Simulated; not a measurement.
**BeBr+ (triplet): correlated methods under varied settings at distance Br1–Be2 = 6.151 Å**

Aim: run BeBr+ (triplet) at one geometry under a spread of methods and options, and see what each costs and gives.

Program: an electronic-structure code, Gaussian basis. Level of theory: the settings change from run to run. These are calculated values, not measurements.

39 further runs of the same task are left out: 22 for a known fault of the program, 13 that didn't finish, 4 set aside as unsound or not needed.

## (1) What is computed

The geometry derives from a PBE0/def2-TZVP stationary point (not a proven minimum). One bond is set to the value named and the two fragments are kept rigid. No spin-orbit coupling is included. The filled d shell of Br may be among the frozen orbitals whatever the setting's name suggests; the logs give the count.

2 atoms, charge 1, spin multiplicity 3.

Atoms are counted from 1 here; the program's logs count them from 0.

No contacts short enough for the rule that draws bonds.

## (2) CASCI(4,3)/cc-pVDZ

Contents of in.yaml:

```yaml
crystal:
  periodic: [false, false, false]
  atoms:
    - {symbol: Br, position_ang: [0.000000, 0.000000, 0.000000]}
    - {symbol: Be, position_ang: [0.000000, 0.000000, 6.151000]}
basis:
  gaussian: {orbitals: cc-pVDZ}
total_charge: 1
magnetization: {spin_polarized: false, initial_magnetization: 2}
correlation: {active_space: {window: {electrons: 4, orbitals: 3}, fixed_orbitals: true, states: [{multiplicity: 3, weights: [1, 0.5]}], root: 0}}
```

Started as:

```sh
$ dft run in.yaml --threads 1 --pin off --events-out ev --progress --plain --max-ram 2393MiB
```

The program printed:

```text
Functional definition: HF
  name "HF"
  cite "Fock, Z. Phys. 61, 126 (1930) doi:10.1007/BF01340294"
  parent pbe
  exchange = exact_x
  correlation = 0
701 factors; integrals over basis functions are off by at most 1.2e-7 eV
mean field evaluation 1: about -70385.3744 eV, gradient 1.3e1 eV
mean field evaluation 2: about -70385.3765 eV, gradient 1.3e1 eV
mean field evaluation 4: about -70385.8464 eV, gradient 7.7e0 eV
mean field evaluation 8: about -70386.0973 eV, gradient 1.1e-1 eV
mean field evaluation 16: about -70386.0100 eV, gradient 2.9e0 eV
mean field evaluation 32: about -70386.0452 eV, gradient 2.0e-1 eV
mean field evaluation 64: about -70385.3770 eV, gradient 1.3e1 eV
mean field -70386.09744357 eV, -2586.6413716408 hartree, gradient 1.8e-6 eV, S^2 2.000000; 8 other end points of the search recorded, 0 dependent functions left out
reference -70386.09744357 eV, -2586.6413716408 hartree; 20, 18 occupied and 21, 23 virtual orbitals, 701 factors
state -70386.09744357 eV, -2586.6413716408 hartree
state -70386.06757278 eV, -2586.6402739094 hartree
Total energy: -70386.09744357 eV, -2586.6413716408 hartree
```

Wall time 6 s (1 thread of AMD EPYC, shared host).

From the report: 2 determinants; active occupations (of the averaged states) 1.67, 1.33, 1.00. With so small a space the active step adds no correlation: the energy is the mean field's.

## (3) MP2 on ROHF/6-31G

Contents of in.yaml:

```yaml
crystal:
  periodic: [false, false, false]
  atoms:
    - {symbol: Br, position_ang: [0.000000, 0.000000, 0.000000]}
    - {symbol: Be, position_ang: [0.000000, 0.000000, 6.151000]}
basis:
  gaussian: {orbitals: 6-31G}
total_charge: 1
magnetization: {spin_polarized: false, initial_magnetization: 2}
correlation: {method: mp2, electrons: outside_noble_gas}
scf: {lower_state_search: light}
```

The command is unchanged.

The program printed, shortened:

```text
Functional definition: HF
  name "HF"
  cite "Fock, Z. Phys. 61, 126 (1930) doi:10.1007/BF01340294"
  parent pbe
[...]
384 factors; integrals over basis functions are off by at most 8.8e-4 eV
[...]
mean field -70377.22759347 eV, -2586.3154106617 hartree, gradient 1.4e-6 eV, S^2 2.000000; 8 other end points of the search recorded, 0 dependent functions left out
[...]
15 core orbitals not correlated: weight in the atoms' cores, before any rotation towards them, 1.000 or more for the frozen orbitals, at most 0.000 for the correlated occupied ones
reference -70377.22759347 eV, -2586.3154106617 hartree; 5, 3 occupied and 18, 20 virtual orbitals, 384 factors
second order -0.68702009 eV of doubles, -0.00870785 eV of singles
Total energy: -70377.92332140 eV, -2586.3409781917 hartree
```

Run time: 7 s. Hardware: 1 thread of AMD EPYC, shared host.

## (4) MP2 on UHF/cc-pVDZ

Contents of in.yaml:

```yaml
crystal:
  periodic: [false, false, false]
  atoms:
    - {symbol: Br, position_ang: [0.000000, 0.000000, 0.000000]}
    - {symbol: Be, position_ang: [0.000000, 0.000000, 6.151000]}
basis:
  gaussian: {orbitals: cc-pVDZ}
total_charge: 1
magnetization: {spin_polarized: true, initial_magnetization: 2}
correlation: {method: mp2, electrons: valence}
scf: {lower_state_search: off}
output: {forces: true}
```

The command is unchanged.

The program printed, shortened:

```text
Functional definition: HF
  name "HF"
  cite "Fock, Z. Phys. 61, 126 (1930) doi:10.1007/BF01340294"
  parent pbe
[...]
445 factors; integrals over basis functions are off by at most 1.7e-4 eV
[...]
mean field -70386.19187303 eV, -2586.6448418593 hartree, gradient 9.6e-7 eV, S^2 2.005604; 0 other end points of the search recorded, 0 dependent functions left out
9 core orbitals not correlated: weight in the atoms' cores, before any rotation towards them, 1.000 or more for the frozen orbitals, at most 0.000 for the correlated occupied ones
reference -70386.19187303 eV, -2586.6448418593 hartree; 11, 9 occupied and 21, 23 virtual orbitals, 445 factors
second order -2.86315520 eV of doubles, -0.00000000 eV of singles
[...]
Total energy: -70389.05502823 eV, -2586.7500608723 hartree
Atom 0 at     0.000000     0.000000     0.000000 Å, force    -0.000000     0.000000     0.019656 eV/Å
Atom 1 at     0.000000     0.000000     6.151000 Å, force     0.000000    -0.000000    -0.019656 eV/Å
Dipole moment:    -0.000000     0.000000     5.478055 e Å
Checks for a lower state left out: starts, cluster_reference, orbital_swaps, neighbouring_geometries, increment
```

Wall time 3 s (1 thread of AMD EPYC, shared host).

From the report: ⟨S²⟩ of the determinant 2.006 (pure triplet: 2.00).

## (5) BCCD(T)/def2-SVPD

Contents of in.yaml:

```yaml
crystal:
  periodic: [false, false, false]
  atoms:
    - {symbol: Br, position_ang: [0.000000, 0.000000, 0.000000]}
    - {symbol: Be, position_ang: [0.000000, 0.000000, 6.151000]}
basis:
  gaussian: {orbitals: def2-SVPD}
total_charge: 1
magnetization: {spin_polarized: true, initial_magnetization: 2}
hamiltonian: {xc: {name: PBE0}}
correlation: {method: bccd_t, electrons: valence}
scf: {lower_state_search: off}
```

Same command.

The program printed, shortened:

```text
Functional definition: PBE0
  name "PBE0"
  cite "Adamo & Barone, J. Chem. Phys. 110, 6158 (1999) doi:10.1063/1.478522"
  cite "Perdew, Burke & Ernzerhof, Phys. Rev. Lett. 77, 3865 (1996) doi:10.1103/PhysRevLett.77.3865"
  parent pbe
[...]
547 factors; integrals over basis functions are off by at most 2.0e-4 eV
[...]
mean field -70417.50510935 eV, -2587.7955820694 hartree, gradient 2.9e-6 eV, S^2 2.002715; 0 other end points of the search recorded, 0 dependent functions left out
9 core orbitals not correlated: weight in the atoms' cores, before any rotation towards them, 1.000 or more for the frozen orbitals, at most 0.000 for the correlated occupied ones
reference -70377.49986601 eV, -2586.3254164931 hartree; 11, 9 occupied and 33, 35 virtual orbitals, 547 factors
second order -6.01547047 eV of doubles, -0.38087056 eV of singles
cycle   1  -6.37458982 eV  change    2.2e-2 eV  update   6.1e-2
[...]
cycle  11  -6.54592233 eV  change    1.8e-5 eV  update   1.8e-5
perturbative correction -0.11070234 eV, -0.0040682361 hartree
Total energy: -70384.15649068 eV, -2586.5700429378 hartree
Checks for a lower state left out: stability, starts, cluster_reference, orbital_swaps, neighbouring_geometries, increment
```

It took 13 s on 1 thread of AMD EPYC, shared host.

From the report: ⟨S²⟩ of the determinant 2.003 (pure triplet: 2.00); correlation -6.6566 eV; largest double amplitude 0.04.

## (6) BCCD on ROHF/def2-TZVP

Contents of in.yaml:

```yaml
crystal:
  periodic: [false, false, false]
  atoms:
    - {symbol: Br, position_ang: [0.000000, 0.000000, 0.000000]}
    - {symbol: Be, position_ang: [0.000000, 0.000000, 6.151000]}
basis:
  gaussian: {orbitals: def2-TZVP}
total_charge: 1
magnetization: {spin_polarized: false, initial_magnetization: 2}
correlation: {method: bccd, electrons: outside_noble_gas}
```

The command is unchanged.

The program printed, shortened:

```text
Functional definition: HF
  name "HF"
  cite "Fock, Z. Phys. 61, 126 (1930) doi:10.1007/BF01340294"
  parent pbe
[...]
479 factors; integrals over basis functions are off by at most 5.6e-4 eV
[...]
mean field -70386.91407955 eV, -2586.6713824595 hartree, gradient 7.9e-6 eV, S^2 2.000000; 10 other end points of the search recorded, 0 dependent functions left out
[...]
determinant -70386.91407955 eV, -2586.6713824595 hartree, with singles and doubles -70391.23738967 eV, -2586.8302611759 hartree
determinant -70386.85727756 eV, -2586.6692950248 hartree, with singles and doubles -70391.18321198 eV, -2586.8282701826 hartree
determinant -70384.18167457 eV, -2586.5709684286 hartree, with singles and doubles -70388.92380252 eV, -2586.7452384164 hartree
determinant -70384.17840878 eV, -2586.5708484132 hartree, with singles and doubles -70388.92165093 eV, -2586.7451593471 hartree
determinant -70386.91407955 eV, -2586.6713824595 hartree, with singles and doubles -70391.22195662 eV, -2586.8296940217 hartree
determinant -70386.85727756 eV, -2586.6692950248 hartree, with singles and doubles -70391.16781731 eV, -2586.8277044388 hartree
15 core orbitals not correlated: weight in the atoms' cores, before any rotation towards them, 1.000 or more for the frozen orbitals, at most 0.000 for the correlated occupied ones
reference -70386.91407955 eV, -2586.6713824595 hartree; 5, 3 occupied and 47, 49 virtual orbitals, 479 factors
second order -3.71674743 eV of doubles, -0.08382970 eV of singles
cycle   1  -4.31010245 eV  change   -2.2e-3 eV  update   1.1e-3
[...]
cycle   5  -4.30930415 eV  change    2.3e-6 eV  update   8.3e-6
Total energy: -70391.22338370 eV, -2586.8297464660 hartree
```

It took 25 s on 1 thread of AMD EPYC, shared host.

From the report: correlation -4.3093 eV; largest double amplitude 0.05.

## (7) CCSD on UHF/cc-pVDZ

Contents of in.yaml:

```yaml
crystal:
  periodic: [false, false, false]
  atoms:
    - {symbol: Br, position_ang: [0.000000, 0.000000, 0.000000]}
    - {symbol: Be, position_ang: [0.000000, 0.000000, 6.151000]}
basis:
  gaussian: {orbitals: cc-pVDZ}
total_charge: 1
magnetization: {spin_polarized: true, initial_magnetization: 2}
correlation: {method: ccsd, electrons: valence}
accuracy: high
```

The command is unchanged.

The program printed, shortened:

```text
Functional definition: HF
  name "HF"
  cite "Fock, Z. Phys. 61, 126 (1930) doi:10.1007/BF01340294"
  parent pbe
[...]
663 factors; integrals over basis functions are off by at most 4.6e-9 eV
[...]
mean field -70386.19187445 eV, -2586.6448419117 hartree, gradient 1.7e-8 eV, S^2 2.005604; 10 other end points of the search recorded, 0 dependent functions left out
determinant -70386.19187445 eV, -2586.6448419117 hartree, with singles and doubles -70389.40675131 eV, -2586.7629864572 hartree
determinant -70386.13451889 eV, -2586.6427341336 hartree, with singles and doubles -70389.35154627 eV, -2586.7609577092 hartree
determinant -70383.47468422 eV, -2586.5449870126 hartree, with singles and doubles -70387.37350929 eV, -2586.6882661909 hartree
determinant -70383.47082157 eV, -2586.5448450627 hartree, with singles and doubles -70387.37050012 eV, -2586.6881556060 hartree
determinant -70386.19187445 eV, -2586.6448419117 hartree, with singles and doubles -70389.40855856 eV, -2586.7630528724 hartree
determinant -70386.13451889 eV, -2586.6427341336 hartree, with singles and doubles -70389.35326881 eV, -2586.7610210113 hartree
determinant -70386.19187445 eV, -2586.6448419117 hartree, with singles and doubles -70389.40852611 eV, -2586.7630516798 hartree
determinant -70386.13451889 eV, -2586.6427341336 hartree, with singles and doubles -70389.35327091 eV, -2586.7610210887 hartree
9 core orbitals not correlated: weight in the atoms' cores, before any rotation towards them, 1.000 or more for the frozen orbitals, at most 0.000 for the correlated occupied ones
reference -70386.19187445 eV, -2586.6448419117 hartree; 11, 9 occupied and 21, 23 virtual orbitals, 663 factors
second order -2.86315490 eV of doubles, -0.00000000 eV of singles
cycle   1  -3.21665049 eV  change    1.2e-6 eV  update   2.6e-6
[...]
cycle  13  -3.21664968 eV  change   6.6e-10 eV  update   1.5e-9
Total energy: -70389.40852414 eV, -2586.7630516072 hartree
```

It took 22 s on 1 thread of AMD EPYC, shared host.

From the report: ⟨S²⟩ of the determinant 2.006 (pure triplet: 2.00); correlation -3.2166 eV; T1 0.003; largest double amplitude 0.05.

## (8) BCCD(T) on ROHF/cc-pVDZ

Contents of in.yaml:

```yaml
crystal:
  periodic: [false, false, false]
  atoms:
    - {symbol: Br, position_ang: [0.000000, 0.000000, 0.000000]}
    - {symbol: Be, position_ang: [0.000000, 0.000000, 6.151000]}
basis:
  gaussian: {orbitals: cc-pVDZ}
total_charge: 1
magnetization: {spin_polarized: false, initial_magnetization: 2}
correlation: {method: bccd_t, electrons: outside_noble_gas, diis_vectors: 12}
output: {forces: true}
```

The command is unchanged.

The program printed, shortened:

```text
Functional definition: HF
  name "HF"
  cite "Fock, Z. Phys. 61, 126 (1930) doi:10.1007/BF01340294"
  parent pbe
[...]
445 factors; integrals over basis functions are off by at most 1.7e-4 eV
[...]
mean field -70386.09744242 eV, -2586.6413715984 hartree, gradient 1.9e-6 eV, S^2 2.000000; 10 other end points of the search recorded, 0 dependent functions left out
[...]
determinant -70386.09744242 eV, -2586.6413715984 hartree, with singles and doubles -70389.09057570 eV, -2586.7513672179 hartree
determinant -70386.04034116 eV, -2586.6392731658 hartree, with singles and doubles -70389.03536313 eV, -2586.7493381933 hartree
determinant -70383.36500283 eV, -2586.5409562955 hartree, with singles and doubles -70387.06837898 eV, -2586.6770528590 hartree
determinant -70383.36123698 eV, -2586.5408179034 hartree, with singles and doubles -70387.06429856 eV, -2586.6769029063 hartree
[...]
determinant -70386.04034116 eV, -2586.6392731658 hartree, with singles and doubles -70389.03544097 eV, -2586.7493410537 hartree
15 core orbitals not correlated: weight in the atoms' cores, before any rotation towards them, 1.000 or more for the frozen orbitals, at most 0.000 for the correlated occupied ones
reference -70386.09744242 eV, -2586.6413715984 hartree; 5, 3 occupied and 21, 23 virtual orbitals, 445 factors
second order -2.55983908 eV of doubles, -0.06439615 eV of singles
cycle   1  -2.99466850 eV  change   -1.4e-3 eV  update   6.1e-4
[...]
cycle  13  -2.99437146 eV  change   -2.6e-9 eV  update   2.1e-8
perturbative correction -0.02375595 eV, -0.0008730151 hartree
[...]
Total energy: -70389.11556982 eV, -2586.7522857349 hartree
Atom 0 at     0.000000     0.000000     0.000000 Å, force    -0.000000    -0.000000     0.019900 eV/Å
Atom 1 at     0.000000     0.000000     6.151000 Å, force     0.000000    -0.000000    -0.019900 eV/Å
Dipole moment:    -0.000000    -0.000000     5.477571 e Å
```

Wall time 14 s (1 thread of AMD EPYC, shared host).

From the report: correlation -3.0181 eV; largest double amplitude 0.05.

## (9) CCSD(T) on ROHF/cc-pVDZ

in.yaml: that of step 8 with these lines changed.

```diff
@@ -9,3 +9,3 @@
 magnetization: {spin_polarized: false, initial_magnetization: 2}
-correlation: {method: bccd_t, electrons: outside_noble_gas, diis_vectors: 12}
-output: {forces: true}
+correlation: {method: ccsd_t, electrons: all}
+scf: {lower_state_search: light}
```

Same command.

The program printed, shortened:

```text
Functional definition: HF
  name "HF"
  cite "Fock, Z. Phys. 61, 126 (1930) doi:10.1007/BF01340294"
  parent pbe
[...]
445 factors; integrals over basis functions are off by at most 1.7e-4 eV
[...]
mean field -70386.09744242 eV, -2586.6413715984 hartree, gradient 1.9e-6 eV, S^2 2.000000; 10 other end points of the search recorded, 0 dependent functions left out
[...]
determinant -70386.09744242 eV, -2586.6413715984 hartree, with singles and doubles -70389.58459682 eV, -2586.7695221589 hartree
determinant -70386.04034116 eV, -2586.6392731658 hartree, with singles and doubles -70389.52936838 eV, -2586.7674925513 hartree
determinant -70383.36500283 eV, -2586.5409562955 hartree, with singles and doubles -70387.55355306 eV, -2586.6948826774 hartree
determinant -70383.36123698 eV, -2586.5408179034 hartree, with singles and doubles -70387.55092947 eV, -2586.6947862623 hartree
determinant -70386.09744242 eV, -2586.6413715984 hartree, with singles and doubles -70389.58642466 eV, -2586.7695893311 hartree
determinant -70386.04034116 eV, -2586.6392731658 hartree, with singles and doubles -70389.53108209 eV, -2586.7675555289 hartree
determinant -70386.09744242 eV, -2586.6413715984 hartree, with singles and doubles -70389.58638392 eV, -2586.7695878337 hartree
determinant -70386.04034116 eV, -2586.6392731658 hartree, with singles and doubles -70389.53109211 eV, -2586.7675558973 hartree
reference -70386.09744242 eV, -2586.6413715984 hartree; 20, 18 occupied and 21, 23 virtual orbitals, 445 factors
second order -3.11027510 eV of doubles, -0.06669774 eV of singles
cycle   1  -3.48894090 eV  change    6.0e-7 eV  update   2.7e-6
perturbative correction -0.04240716 eV, -0.0015584345 hartree
Total energy: -70389.62879048 eV, -2586.7711462461 hartree
```

Run time: 42 s. Hardware: 1 thread of AMD EPYC, shared host.

From the report: correlation -3.5313 eV; T1 0.005; largest double amplitude 0.05.

## (10) CCSDT(Q) on ROHF/STO-3G

Contents of in.yaml:

```yaml
crystal:
  periodic: [false, false, false]
  atoms:
    - {symbol: Br, position_ang: [0.000000, 0.000000, 0.000000]}
    - {symbol: Be, position_ang: [0.000000, 0.000000, 6.151000]}
basis:
  gaussian: {orbitals: STO-3G}
total_charge: 1
magnetization: {spin_polarized: false, initial_magnetization: 2}
correlation: {method: ccsdt_q, electrons: valence}
accuracy: high
```

Same command.

The program printed, shortened:

```text
Functional definition: HF
  name "HF"
  cite "Fock, Z. Phys. 61, 126 (1930) doi:10.1007/BF01340294"
  parent pbe
[...]
252 factors; integrals over basis functions are off by at most 3.9e-9 eV
[...]
mean field -69626.73041233 eV, -2558.7351479602 hartree, gradient 2.2e-8 eV, S^2 2.000000; 13 other end points of the search recorded, 0 dependent functions left out
[...]
determinant -69626.73041233 eV, -2558.7351479602 hartree, with singles and doubles -69626.73889797 eV, -2558.7354598016 hartree
determinant -69626.69135846 eV, -2558.7337127569 hartree, with singles and doubles -69626.69988969 eV, -2558.7340262737 hartree
determinant -69625.14883293 eV, -2558.6770259894 hartree, with singles and doubles -69626.57054759 eV, -2558.7292730392 hartree
determinant -69625.14724115 eV, -2558.6769674924 hartree, with singles and doubles -69626.55107275 eV, -2558.7285573520 hartree
[...]
determinant -69626.69135846 eV, -2558.7337127569 hartree, with singles and doubles -69626.70121888 eV, -2558.7340751206 hartree
determinant -69625.14883293 eV, -2558.6770259894 hartree, with singles and doubles -69626.55257785 eV, -2558.7286126636 hartree
determinant -69625.14724115 eV, -2558.6769674924 hartree, with singles and doubles -69626.55150470 eV, -2558.7285732262 hartree
9 core orbitals not correlated: weight in the atoms' cores, before any rotation towards them, 1.000 or more for the frozen orbitals, at most 0.000 for the correlated occupied ones
reference -69626.73041233 eV, -2558.7351479602 hartree; 11, 9 occupied and 3, 5 virtual orbitals, 252 factors
second order -0.00848544 eV of doubles, -0.00000020 eV of singles
cycle   1  -0.00954023 eV  change   -1.1e-3 eV  update   1.3e-3
[...]
cycle  85  -0.00980870 eV  change   1.5e-13 eV  update   2.2e-9
perturbative correction 0.00000000 eV, 0.0000000001 hartree
Total energy: -69626.74022103 eV, -2558.7355084232 hartree
```

Run time: 26 s. Hardware: 1 thread of AMD EPYC, shared host; peak memory 0.3 GiB.

From the report: correlation -0.0098 eV; T1 0.002; largest double amplitude 0.00.

## (11) The runs in one table

Where basis and cores are those of an earlier UCCSDT(Q)/cc-pVDZ run (-70389.1259 eV), and the state is the same kind, the miss against it is given.

```
                                         level         correlated  functions  energy (eV)  from UCCSDT(Q) (meV)  time
CASCI(4,3)/cc-pVDZ (lowest root of an average)                            41  -70386.0974                         6 s
                             MP2 on ROHF/6-31G  outside noble gas         38  -70377.9233                         7 s
                            MP2 on UHF/cc-pVDZ            valence         41  -70389.0550                         3 s
          BCCD(T)/def2-SVPD (on PBE0 orbitals)            valence         53  -70384.1565                        13 s
                        BCCD on ROHF/def2-TZVP  outside noble gas         67  -70391.2234                        25 s
                           CCSD on UHF/cc-pVDZ            valence         41  -70389.4085                        22 s
                       BCCD(T) on ROHF/cc-pVDZ  outside noble gas         41  -70389.1156                  10.3  14 s
                       CCSD(T) on ROHF/cc-pVDZ                all         41  -70389.6288                        42 s
                       CCSDT(Q) on ROHF/STO-3G            valence         23  -69626.7402                        26 s
```

## (12) Outcome

| quantity | value |
| --- | --- |
| runs | 9 |
| quickest | MP2 on UHF/cc-pVDZ, 3 s |
| slowest | CCSD(T) on ROHF/cc-pVDZ, 42 s |

**Reading.** Total energies in different bases, with other cores or another treatment of relativity can't be set against each other. CCSD(T) on ROHF/cc-pVDZ took 14 times as long as MP2 on UHF/cc-pVDZ; the jobs differ in more than the method.
